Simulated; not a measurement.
# HBrO (triplet): one geometry, many settings at distance Br1–H2 along a hydrogen transfer = 1.618 Å

Aim: run HBrO (triplet) at one geometry under a spread of methods and options, and see what each costs and gives.

The runs use an electronic-structure code, Gaussian basis; the settings change from run to run.

4 further runs of the same task are left out: 4 that didn't finish.

## Step 1: What is computed

The geometry derives from fragments relaxed apart (PBE0/def2-TZVP) and kept rigid, so it is no stationary point. A hydrogen atom is moved between rigid fragments. No spin-orbit coupling is included. The filled d shell of Br may be among the frozen orbitals whatever the setting's name suggests; the logs give the count.

3 atoms, charge 0, spin multiplicity 3.

Atoms are counted from 1 here; the program's logs count them from 0.

Bond lengths: Br1–H2 1.618 Å.

## Step 2: CCSD(T) on ROHF/STO-3G

Input file in.yaml:

```yaml
crystal:
  periodic: [false, false, false]
  atoms:
    - {symbol: Br, position_ang: [0.000000, 0.000000, -1.573667]}
    - {symbol: H, position_ang: [0.000000, 0.000000, 0.044333]}
    - {symbol: O, position_ang: [0.000000, 0.000000, 1.529333]}
basis:
  gaussian: {orbitals: STO-3G}
magnetization: {spin_polarized: false, initial_magnetization: 2}
correlation: {method: ccsd_t, electrons: outside_noble_gas}
accuracy: high
```

Started as:

```sh
dft run in.yaml --threads 1 --pin off --events-out ev --progress --plain --max-ram 2393MiB
```

The program printed (excerpt; [...] marks lines left out):

```text
Functional definition: HF
  name "HF"
  cite "Fock, Z. Phys. 61, 126 (1930) doi:10.1007/BF01340294"
  parent pbe
[...]
295 factors; integrals over basis functions are off by at most 5.5e-8 eV
[...]
mean field -71266.94320859 eV, -2619.0118564466 hartree, gradient 2.8e-8 eV, S^2 2.000000; 8 other end points of the search recorded, 0 dependent functions left out
[...]
determinant -71266.94320859 eV, -2619.0118564466 hartree, with singles and doubles -71267.61776202 eV, -2619.0366458279 hartree
determinant -71266.57784911 eV, -2618.9984297332 hartree, with singles and doubles -71267.45618729 eV, -2619.0307080661 hartree
determinant -71266.94320859 eV, -2619.0118564466 hartree, with singles and doubles -71267.61782087 eV, -2619.0366479907 hartree
determinant -71266.57784911 eV, -2618.9984297332 hartree, with singles and doubles -71267.45701042 eV, -2619.0307383154 hartree
[...]
15 core orbitals not correlated: weight in the atoms' cores, before any rotation towards them, 1.000 or more for the frozen orbitals, at most 0.000 for the correlated occupied ones
reference -71266.94320859 eV, -2619.0118564466 hartree; 8, 6 occupied and 1, 3 virtual orbitals, 295 factors
second order -0.44012251 eV of doubles, -0.02264309 eV of singles
cycle   1  -0.67461141 eV  change    8.7e-7 eV  update   3.3e-6
[...]
cycle  13  -0.67460947 eV  change   4.6e-10 eV  update  7.0e-10
perturbative correction -0.00015895 eV, -0.0000058412 hartree
Total energy: -71267.61797700 eV, -2619.0366537284 hartree
```

Wall time 0.39 s (1 thread of AMD EPYC 9R45, shared host).

From the report: correlation -0.6748 eV; T1 0.009; largest double amplitude 0.11.

## Step 3: HF/cc-pVDZ

in.yaml, as its differences from that of step 2:

```diff
@@ -7,5 +7,5 @@
 basis:
-  gaussian: {orbitals: STO-3G}
+  gaussian: {orbitals: cc-pVDZ}
 magnetization: {spin_polarized: false, initial_magnetization: 2}
-correlation: {method: ccsd_t, electrons: outside_noble_gas}
-accuracy: high
+hamiltonian: {xc: hf}
+output: {forces: true, orbitals: {seedname: orbitals}}
```

Launched as before.

The program printed (excerpt; [...] marks lines left out):

```text
Functional definition: HF
  name "HF"
  cite "Fock, Z. Phys. 61, 126 (1930) doi:10.1007/BF01340294"
  parent pbe
[...]
488 factors; integrals over basis functions are off by at most 1.6e-3 eV
[...]
mean field -72048.39176249 eV, -2647.7295611177 hartree, gradient 1.6e-6 eV, S^2 2.000000; 5 other end points of the search recorded, 0 dependent functions left out
[...]
reference -72048.39176249 eV, -2647.7295611177 hartree; 23, 21 occupied and 23, 25 virtual orbitals, 488 factors
Total energy: -72048.39176249 eV, -2647.7295611177 hartree
Atom 0 at     0.000000     0.000000    -1.573667 Å, force     0.000000    -0.000000     2.423371 eV/Å
Atom 1 at     0.000000     0.000000     0.044333 Å, force    -0.000000     0.000000    -3.791382 eV/Å
Atom 2 at     0.000000     0.000000     1.529333 Å, force     0.000000     0.000000     1.368011 eV/Å
Dipole moment:     0.000000    -0.000000     0.707281 e Å
```

Wall time 0.9 s (1 thread of AMD EPYC 9R45, shared host).

## Step 4: CCSD on UHF/def2-SVP

Input file in.yaml:

```yaml
crystal:
  periodic: [false, false, false]
  atoms:
    - {symbol: Br, position_ang: [0.000000, 0.000000, -1.573667]}
    - {symbol: H, position_ang: [0.000000, 0.000000, 0.044333]}
    - {symbol: O, position_ang: [0.000000, 0.000000, 1.529333]}
basis:
  gaussian: {orbitals: def2-SVP}
magnetization: {spin_polarized: true, initial_magnetization: 2}
correlation: {method: ccsd, electrons: valence}
output: {forces: true}
```

The command is unchanged.

The program printed (excerpt; [...] marks lines left out):

```text
Functional definition: HF
  name "HF"
  cite "Fock, Z. Phys. 61, 126 (1930) doi:10.1007/BF01340294"
  parent pbe
[...]
485 factors; integrals over basis functions are off by at most 1.7e-3 eV
[...]
mean field -72038.79176643 eV, -2647.3767677696 hartree, gradient 4.8e-6 eV, S^2 2.011774; 8 other end points of the search recorded, 0 dependent functions left out
determinant -72038.79176643 eV, -2647.3767677696 hartree, with singles and doubles -72048.87355952 eV, -2647.7472668317 hartree
determinant -72038.61370734 eV, -2647.3702242187 hartree, with singles and doubles -72048.83180646 eV, -2647.7457324351 hartree
determinant -72036.14877154 eV, -2647.2796394986 hartree, with singles and doubles -72046.89991754 eV, -2647.6747368270 hartree
determinant -72038.79176643 eV, -2647.3767677696 hartree, with singles and doubles -72048.87546109 eV, -2647.7473367134 hartree
determinant -72038.61370734 eV, -2647.3702242187 hartree, with singles and doubles -72048.83436380 eV, -2647.7458264158 hartree
10 core orbitals not correlated: weight in the atoms' cores, before any rotation towards them, 1.000 or more for the frozen orbitals, at most 0.000 for the correlated occupied ones
reference -72038.79176643 eV, -2647.3767677696 hartree; 13, 11 occupied and 28, 30 virtual orbitals, 485 factors
second order -9.51006231 eV of doubles, -0.00000000 eV of singles
cycle   1  -10.08369489 eV  change   -2.3e-7 eV  update   2.4e-6
[...]
cycle   6  -10.08369594 eV  change   -3.4e-7 eV  update   1.5e-7
[...]
Total energy: -72048.87546237 eV, -2647.7473367602 hartree
Atom 0 at     0.000000     0.000000    -1.573667 Å, force     0.000000    -0.000000     2.293996 eV/Å
Atom 1 at     0.000000     0.000000     0.044333 Å, force    -0.000000     0.000000    -3.469577 eV/Å
Atom 2 at     0.000000     0.000000     1.529333 Å, force     0.000000     0.000000     1.175581 eV/Å
Dipole moment:    -0.000000    -0.000000     0.688045 e Å
```

Run time: 6 s. Hardware: 1 thread of AMD EPYC 9R45, shared host.

From the report: ⟨S²⟩ of the determinant 2.012 (pure triplet: 2.00); correlation -10.0837 eV; T1 0.009; largest double amplitude 0.08.

## Step 5: CCSD(T) on UHF/cc-pVDZ

in.yaml, as its differences from that of step 4:

```diff
@@ -7,5 +7,6 @@
 basis:
-  gaussian: {orbitals: def2-SVP}
+  gaussian: {orbitals: cc-pVDZ}
 magnetization: {spin_polarized: true, initial_magnetization: 2}
-correlation: {method: ccsd, electrons: valence}
+correlation: {method: ccsd_t, electrons: outside_noble_gas}
+accuracy: high
 output: {forces: true}
```

Launched as before.

The program printed (excerpt; [...] marks lines left out):

```text
Functional definition: HF
  name "HF"
  cite "Fock, Z. Phys. 61, 126 (1930) doi:10.1007/BF01340294"
  parent pbe
[...]
809 factors; integrals over basis functions are off by at most 4.6e-9 eV
[...]
mean field -72048.55488070 eV, -2647.7355556012 hartree, gradient 1.6e-8 eV, S^2 2.011222; 11 other end points of the search recorded, 0 dependent functions left out
determinant -72048.55488070 eV, -2647.7355556012 hartree, with singles and doubles -72055.74593031 eV, -2647.9998218001 hartree
determinant -72048.35761273 eV, -2647.7283061369 hartree, with singles and doubles -72055.68271877 eV, -2647.9974988189 hartree
determinant -72045.85595888 eV, -2647.6363720538 hartree, with singles and doubles -72053.72799286 eV, -2647.9256639666 hartree
determinant -72045.82738622 eV, -2647.6353220277 hartree, with singles and doubles -72053.69108354 eV, -2647.9243075743 hartree
[...]
15 core orbitals not correlated: weight in the atoms' cores, before any rotation towards them, 1.000 or more for the frozen orbitals, at most 0.000 for the correlated occupied ones
reference -72048.55488070 eV, -2647.7355556012 hartree; 8, 6 occupied and 23, 25 virtual orbitals, 809 factors
second order -6.39119016 eV of doubles, -0.00000000 eV of singles
cycle   1  -7.19335872 eV  change   -2.5e-6 eV  update   2.6e-6
[...]
cycle  16  -7.19335882 eV  change   7.1e-10 eV  update   1.6e-9
perturbative correction -0.10630746 eV, -0.0039067272 hartree
[...]
Total energy: -72055.85454698 eV, -2648.0038133892 hartree
Atom 0 at     0.000000     0.000000    -1.573667 Å, force     0.000000    -0.000000     2.100977 eV/Å
Atom 1 at     0.000000     0.000000     0.044333 Å, force    -0.000000     0.000000    -3.222091 eV/Å
Atom 2 at     0.000000     0.000000     1.529333 Å, force     0.000000    -0.000000     1.121114 eV/Å
Dipole moment:    -0.000000     0.000000     0.689592 e Å
```

Run time: 5.5 s. Hardware: 1 thread of AMD EPYC 9R45, shared host.

From the report: ⟨S²⟩ of the determinant 2.011 (pure triplet: 2.00); correlation -7.2997 eV; T1 0.012; largest double amplitude 0.07.

## Step 6: The runs in one table

Where basis and cores are those of an earlier UCCSDT(Q)/cc-pVDZ run (-72055.8817 eV), and the state is the same kind, the miss against it is given.

| level | correlated | functions | energy (eV) | from UCCSDT(Q) (meV) | time |
| --- | --- | --- | --- | --- | --- |
| CCSD(T) on ROHF/STO-3G | outside noble gas | 24 | -71267.6180 |  | 0.39 s |
| HF/cc-pVDZ |  | 46 | -72048.3918 | 7489.9 | 0.9 s |
| CCSD on UHF/def2-SVP | valence | 51 | -72048.8755 |  | 6 s |
| CCSD(T) on UHF/cc-pVDZ | outside noble gas | 46 | -72055.8545 | 27.2 | 5.5 s |

## Step 7: Summary of results

| quantity | value |
| --- | --- |
| runs | 4 |
| quickest | CCSD(T) on ROHF/STO-3G, 0.39 s |
| slowest | CCSD on UHF/def2-SVP, 6 s |

What this shows: Total energies in different bases, with other cores or another treatment of relativity can't be set against each other. CCSD on UHF/def2-SVP took 15 times as long as CCSD(T) on ROHF/STO-3G; the jobs differ in more than the method. Hartree-Fock, CASSCF and CASCI lack dynamic correlation by design.
